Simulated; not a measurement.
# MnHg: magnetic order and moments, part 2 of 2

The task, for MnHg: see how the held total moment moves the results.

DFT PBEsol, scalar-relativistic, plane waves, PAW. The steps go on from the part before.

## Step 7: Held total moment set to 2.5 μB

input.yaml reads:

```yaml
crystal:
  lattice:
    - [3.315, 0.0, 0.0]
    - [0.0, 3.315, 0.0]
    - [0.0, 0.0, 3.315]
  atoms:
    - { symbol: Mn, position: [0.5, 0.5, 0.5] }
    - { symbol: Hg, position: [0.0, 0.0, 0.0] }
basis:
  ecutwfc: 420
kpoints:
  mp_grid: { grid: [12, 12, 12] }
hamiltonian:
  xc: pbesol
scf:
  occupations: { method: gaussian, width: 0.1 }
  lower_state_search: "off"
output:
  forces: true
  stress: true
  eigenvalues: true
magnetization:
  spin_polarized: true
  initial_magnetization: 2.5
  spin_locking: { lock_magnetization: hard }
```

Started as:

```bash
$ dft run input.yaml --threads 1 --pin off --max-ram 2560MiB --backend cpu --events-out ev --progress --plain --runs-dir out
```

Log (excerpt; [...] marks lines left out):

```text
[...]
SCF converged after 10 iterations
Stability checked in part: among states of this total moment the steps that led to this state did not find it unstable. No probe was made; neither looks for a lower state of another moment (fixed_total_moment; see scf.lower_state_search)
Magnetization: 2.5000 μB (18.7500 up, 16.2500 down)
Absolute magnetization: 3.0210 μB (∫|ρ↑−ρ↓|, with the PAW one-centre terms)
Spin contamination: 0.1609 ħ² per cell (⟨S²⟩ above its minimum at these occupations)
Per-site moments (μB) at R_I (Å): [(2.724745879677376, 1.1842356130874832), (-0.09614392483559248, 1.1842356130874832)]
Free energy (F): -17535.556643 eV
[...]
E sigma→0 (E₀):  -17535.550125 eV
Entropy (-TS):   -0.013036 eV (-6.518 meV/atom)
Fermi energy:    15.490938 (↑ 14.906045, ↓ 16.075830) eV
[...]
--- Forces (eV/Å), atoms counted from 1 ---
  atom   1  Mn     0.00000000     0.00000000    -0.00000000
  atom   2  Hg    -0.00000000     0.00000000    -0.00000000
[...]
--- Stress (GPa, compression-positive) ---
      -13.966123       0.000000       0.000000
        0.000000     -13.966123       0.000000
        0.000000       0.000000     -13.966123
  P = ⅓ Tr σ = -13.9661 GPa (-139.661 kbar)
--- Band table (eV; the first three rows and the last of 168) ---
  k-point 0 ↑: bands = ["-99.5958", "-64.3931", "-47.9565", "-47.9565", "-47.9565", "-33.2670", "-33.2670", "-33.2670", "6.4670", "7.7592", "7.7592", "8.8859", "8.8859", "8.8859", "13.8447", "13.8447", "14.5034", "14.5034", "14.5034", "20.9525", "20.9525", "20.9525", "24.8218"]
[...]
```

Run time: 3.9 s. Hardware: 1 thread of Intel Xeon 6975P-C (Granite Rapids), shared host; peak memory 0.41 GiB.

Read-out: -8767.7751 eV/atom at zero smearing, pressure -13.97 GPa and no gap on the mesh. Site moments in spheres: Mn +2.72, Hg -0.10 μB; cell moment 2.50 μB.

## Step 8: Held total moment set to 3.12 μB

input.yaml: that of step 7 with these lines changed.

```diff
@@ -23,3 +23,3 @@
   spin_polarized: true
-  initial_magnetization: 2.5
+  initial_magnetization: 3.12
   spin_locking: { lock_magnetization: hard }
```

Started as:

```bash
$ dft run input.yaml --threads 1 --pin off --max-ram 2560MiB --backend cpu --events-out ev --progress --plain --runs-dir out
```

Log (excerpt; [...] marks lines left out):

```text
[...]
SCF converged after 9 iterations
Stability checked in part: among states of this total moment the steps that led to this state did not find it unstable. No probe was made; neither looks for a lower state of another moment (fixed_total_moment; see scf.lower_state_search)
Magnetization: 3.1200 μB (19.0600 up, 15.9400 down)
Absolute magnetization: 3.5926 μB (∫|ρ↑−ρ↓|, with the PAW one-centre terms)
Spin contamination: 0.1858 ħ² per cell (⟨S²⟩ above its minimum at these occupations)
Per-site moments (μB) at R_I (Å): [(3.294756488411942, 1.1842356130874832), (-0.09060460412597528, 1.1842356130874832)]
Free energy (F): -17535.855769 eV
[...]
E sigma→0 (E₀):  -17535.851936 eV
Entropy (-TS):   -0.007666 eV (-3.833 meV/atom)
Fermi energy:    15.682868 (↑ 15.289575, ↓ 16.076160) eV
[...]
--- Forces (eV/Å), atoms counted from 1 ---
  atom   1  Mn     0.00000000    -0.00000000    -0.00000000
  atom   2  Hg    -0.00000000    -0.00000000    -0.00000000
[...]
--- Stress (GPa, compression-positive) ---
      -10.500733      -0.000000       0.000000
       -0.000000     -10.500733       0.000000
        0.000000       0.000000     -10.500733
  P = ⅓ Tr σ = -10.5007 GPa (-105.007 kbar)
--- Band table (eV; the first three rows and the last of 168) ---
  k-point 0 ↑: bands = ["-99.5546", "-64.6188", "-47.9149", "-47.9149", "-47.9149", "-33.4928", "-33.4928", "-33.4928", "6.4412", "7.7880", "7.7880", "8.9203", "8.9203", "8.9203", "13.5819", "13.5819", "14.3435", "14.3435", "14.3435", "20.9176", "20.9176", "20.9176", "24.7460", "27.3548"]
[...]
```

Run time: 3.7 s. Hardware: 1 thread of Intel Xeon 6975P-C (Granite Rapids), shared host; peak memory 0.42 GiB.

Read-out: -8767.9260 eV/atom at zero smearing, pressure -10.50 GPa and no gap on the mesh. Site moments in spheres: Mn +3.29, Hg -0.09 μB; cell moment 3.12 μB.

## Step 9: Held total moment set to 3.75 μB

input.yaml: that of step 8 with these lines changed.

```diff
@@ -23,3 +23,3 @@
   spin_polarized: true
-  initial_magnetization: 3.12
+  initial_magnetization: 3.75
   spin_locking: { lock_magnetization: hard }
```

Started as:

```bash
$ dft run input.yaml --threads 1 --pin off --max-ram 2560MiB --backend cpu --events-out ev --progress --plain --runs-dir out
```

Log (excerpt; [...] marks lines left out):

```text
Warning: output.stress: scf.convergence.dr2_threshold = 1e-7 eV (the SCF's general default) is looser than the 2e-10 eV advised for a printed stress (1e-10 eV for each atom of the cell: 2). What an SCF threshold leaves in a stress goes as its square root, and in the free energy as the [...]
Warning: RAYON_NUM_THREADS=1 ignored (pool sized by the plan → 1); use --threads N
[...]
Pseudopotentials: kind: paw
Pseudopotential: Mn, paw, valence charge 15, recommended cutoff 420 eV (normal), Mn.paw
Pseudopotential: Hg, paw, valence charge 20, recommended cutoff 420 eV (normal), Hg.paw
Functional definition: PBEsol
[...]
Crystal: 2 atoms, lattice volume = 36.429 Å³
Basis set: ecut = 420 eV, 739 PW (Γ), exchange–correlation on 48×48×48 points (8 copies of the dense FFT grid, shifted against one another)
Bands: 24, of which v1, the nominal top of the filled ones, is band 18 counted from 1 (17 counted from 0)
Symmetry: 48 space group operations
Space group: Pm-3m (ITA 221), of the structure as read, at distance tolerance 3.3e-5 Å
[...]
an eigenvalue changed by more than its tolerance at an iteration that met the thresholds in force, so the SCF went on 1 time: the last check found none over its tolerance
Magnetization: 3.7500 μB (19.3750 up, 15.6250 down)
Absolute magnetization: 4.0419 μB (∫|ρ↑−ρ↓|, with the PAW one-centre terms)
Spin contamination: 0.1504 ħ² per cell (⟨S²⟩ above its minimum at these occupations)
Per-site moments (μB) at R_I (Å): [(3.764445492315949, 1.1842356130874832), (-0.04431733967257959, 1.1842356130874832)]
Free energy (F): -17536.021889 eV
[...]
E sigma→0 (E₀):  -17536.016180 eV
Entropy (-TS):   -0.011419 eV (-5.710 meV/atom)
Fermi energy:    16.007153 (↑ 15.909918, ↓ 16.104387) eV
[...]
--- Forces (eV/Å), atoms counted from 1 ---
  atom   1  Mn     0.00000000     0.00000000     0.00000000
  atom   2  Hg    -0.00000000     0.00000000    -0.00000000
[...]
--- Stress (GPa, compression-positive) ---
       -6.255840       0.000000       0.000000
       -0.000000      -6.255840       0.000000
        0.000000       0.000000      -6.255840
  P = ⅓ Tr σ = -6.2558 GPa (-62.558 kbar)
--- Band table (eV; the first three rows and the last of 168) ---
[... band rows left out ...]
[...]
```

It took 4.5 s on 1 thread of Intel Xeon 6975P-C (Granite Rapids), shared host; peak memory 0.42 GiB.

This run gives -8768.0081 eV/atom at zero smearing, pressure -6.26 GPa and no gap on the mesh. Site moments in spheres: Mn +3.76 μB; cell moment 3.75 μB.

## Step 10: Held total moment: 4.38 μB

input.yaml: that of step 9 with these lines changed.

```diff
@@ -23,3 +23,3 @@
   spin_polarized: true
-  initial_magnetization: 3.75
+  initial_magnetization: 4.38
   spin_locking: { lock_magnetization: hard }
```

Started as:

```bash
$ dft run input.yaml --threads 1 --pin off --max-ram 2560MiB --backend cpu --events-out ev --progress --plain --runs-dir out
```

Log (excerpt; [...] marks lines left out):

```text
[...]
SCF converged after 9 iterations
Stability checked in part: among states of this total moment the steps that led to this state did not find it unstable. No probe was made; neither looks for a lower state of another moment (fixed_total_moment; see scf.lower_state_search)
Magnetization: 4.3800 μB (19.6900 up, 15.3100 down)
Absolute magnetization: 4.4291 μB (∫|ρ↑−ρ↓|, with the PAW one-centre terms)
Spin contamination: 0.0780 ħ² per cell (⟨S²⟩ above its minimum at these occupations)
Per-site moments (μB) at R_I (Å): [(4.1300477150621315, 1.1842356130874832), (0.0546589812598324, 1.1842356130874832)]
Free energy (F): -17535.937908 eV
[...]
E sigma→0 (E₀):  -17535.935726 eV
Entropy (-TS):   -0.004363 eV (-2.182 meV/atom)
Fermi energy:    16.300147 (↑ 16.721775, ↓ 15.878519) eV
[...]
--- Forces (eV/Å), atoms counted from 1 ---
  atom   1  Mn     0.00000000     0.00000000    -0.00000000
  atom   2  Hg    -0.00000000     0.00000000     0.00000000
[...]
--- Stress (GPa, compression-positive) ---
       -1.244210       0.000000       0.000000
        0.000000      -1.244210       0.000000
        0.000000       0.000000      -1.244210
  P = ⅓ Tr σ = -1.2442 GPa (-12.442 kbar)
--- Band table (eV; the first three rows and the last of 168) ---
  k-point 0 ↑: bands = ["-99.3778", "-65.2880", "-47.7383", "-47.7383", "-47.7383", "-34.1531", "-34.1531", "-34.1531", "6.3075", "7.8762", "7.8762", "9.0497", "9.0497", "9.0497", "12.9574", "12.9574", "13.8139", "13.8139", "13.8139", "20.7544", "20.7544", "20.7544", "24.5464", "27.0693"]
[...]
```

Run time: 3.6 s. Hardware: 1 thread of Intel Xeon 6975P-C (Granite Rapids), shared host; peak memory 0.42 GiB.

Result: -8767.9679 eV/atom at zero smearing, pressure -1.24 GPa and no gap on the mesh. Site moments in spheres: Mn +4.13, Hg +0.05 μB; cell moment 4.38 μB.

## Step 11: Held total moment: 5 μB

input.yaml: that of step 10 with these lines changed.

```diff
@@ -23,3 +23,3 @@
   spin_polarized: true
-  initial_magnetization: 4.38
+  initial_magnetization: 5.0
   spin_locking: { lock_magnetization: hard }
```

Started as:

```bash
$ dft run input.yaml --threads 1 --pin off --max-ram 2560MiB --backend cpu --events-out ev --progress --plain --runs-dir out
```

Log (excerpt; [...] marks lines left out):

```text
Warning: output.stress: scf.convergence.dr2_threshold = 1e-7 eV (the SCF's general default) is looser than the 2e-10 eV advised for a printed stress (1e-10 eV for each atom of the cell: 2). What an SCF threshold leaves in a stress goes as its square root, and in the free energy as the [...]
Warning: RAYON_NUM_THREADS=1 ignored (pool sized by the plan → 1); use --threads N
[...]
Pseudopotentials: kind: paw
Pseudopotential: Mn, paw, valence charge 15, recommended cutoff 420 eV (normal), Mn.paw
Pseudopotential: Hg, paw, valence charge 20, recommended cutoff 420 eV (normal), Hg.paw
Functional definition: PBEsol
[...]
Crystal: 2 atoms, lattice volume = 36.429 Å³
Basis set: ecut = 420 eV, 739 PW (Γ), exchange–correlation on 48×48×48 points (8 copies of the dense FFT grid, shifted against one another)
Bands: 24, of which v1, the nominal top of the filled ones, is band 18 counted from 1 (17 counted from 0)
Symmetry: 48 space group operations
Space group: Pm-3m (ITA 221), of the structure as read, at distance tolerance 3.3e-5 Å
[...]
an eigenvalue changed by more than its tolerance at an iteration that met the thresholds in force, so the SCF went on 1 time: the last check found none over its tolerance
Magnetization: 5.0000 μB (20.0000 up, 15.0000 down)
Absolute magnetization: 5.0000 μB (∫|ρ↑−ρ↓|, with the PAW one-centre terms)
Spin contamination: 0.0209 ħ² per cell (⟨S²⟩ above its minimum at these occupations)
Per-site moments (μB) at R_I (Å): [(4.411620625455486, 1.1842356130874832), (0.1859940796560793, 1.1842356130874832)]
Free energy (F): -17535.454040 eV
[...]
E sigma→0 (E₀):  -17535.451465 eV
Entropy (-TS):   -0.005149 eV (-2.574 meV/atom)
Fermi energy:    16.616872 (↑ 17.686769, ↓ 15.546975) eV
[...]
--- Forces (eV/Å), atoms counted from 1 ---
  atom   1  Mn     0.00000000     0.00000000     0.00000000
  atom   2  Hg    -0.00000000     0.00000000    -0.00000000
[...]
--- Stress (GPa, compression-positive) ---
        4.672529       0.000000       0.000000
        0.000000       4.672529       0.000000
        0.000000       0.000000       4.672529
  P = ⅓ Tr σ = 4.6725 GPa (46.725 kbar)
--- Band table (eV; the first three rows and the last of 168) ---
[... band rows left out ...]
[...]
```

It took 4.5 s on 1 thread of Intel Xeon 6975P-C (Granite Rapids), shared host; peak memory 0.43 GiB.

Result: -8767.7257 eV/atom at zero smearing, pressure 4.67 GPa and no gap on the mesh. Site moments in spheres: Mn +4.41, Hg +0.19 μB; cell moment 5.00 μB.

## Step 12: What the held total moment changes

The total moment of the cell is held at each value, at fixed atoms.

| held moment (μB/cell) | energy above the lowest (meV/atom) | pressure (GPa) |
| --- | --- | --- |
| 0.00 | 703 | -20.8 |
| 0.62 | 671 | -20.1 |
| 1.25 | 563 | -18.3 |
| 1.88 | 408 | -16.4 |
| 2.50 | 233 | -14.0 |
| 3.12 | 82.1 | -10.5 |
| 3.75 | 0.00 | -6.3 |
| 4.38 | 40.2 | -1.2 |
| 5.00 | 282 | 4.7 |

## Step 13: What came out

What follows sums up all 2 parts.

| quantity | value |
| --- | --- |
| held moment of lowest energy | 3.75 μB/cell |

In words: The energy is lowest at 3.75 μB per cell on this grid, 703 meV/atom under the state without net moment. The pressure climbs by 25.5 GPa from the first to the last point: a larger moment wants a larger cell. Spin-orbit coupling is left out for Hg.
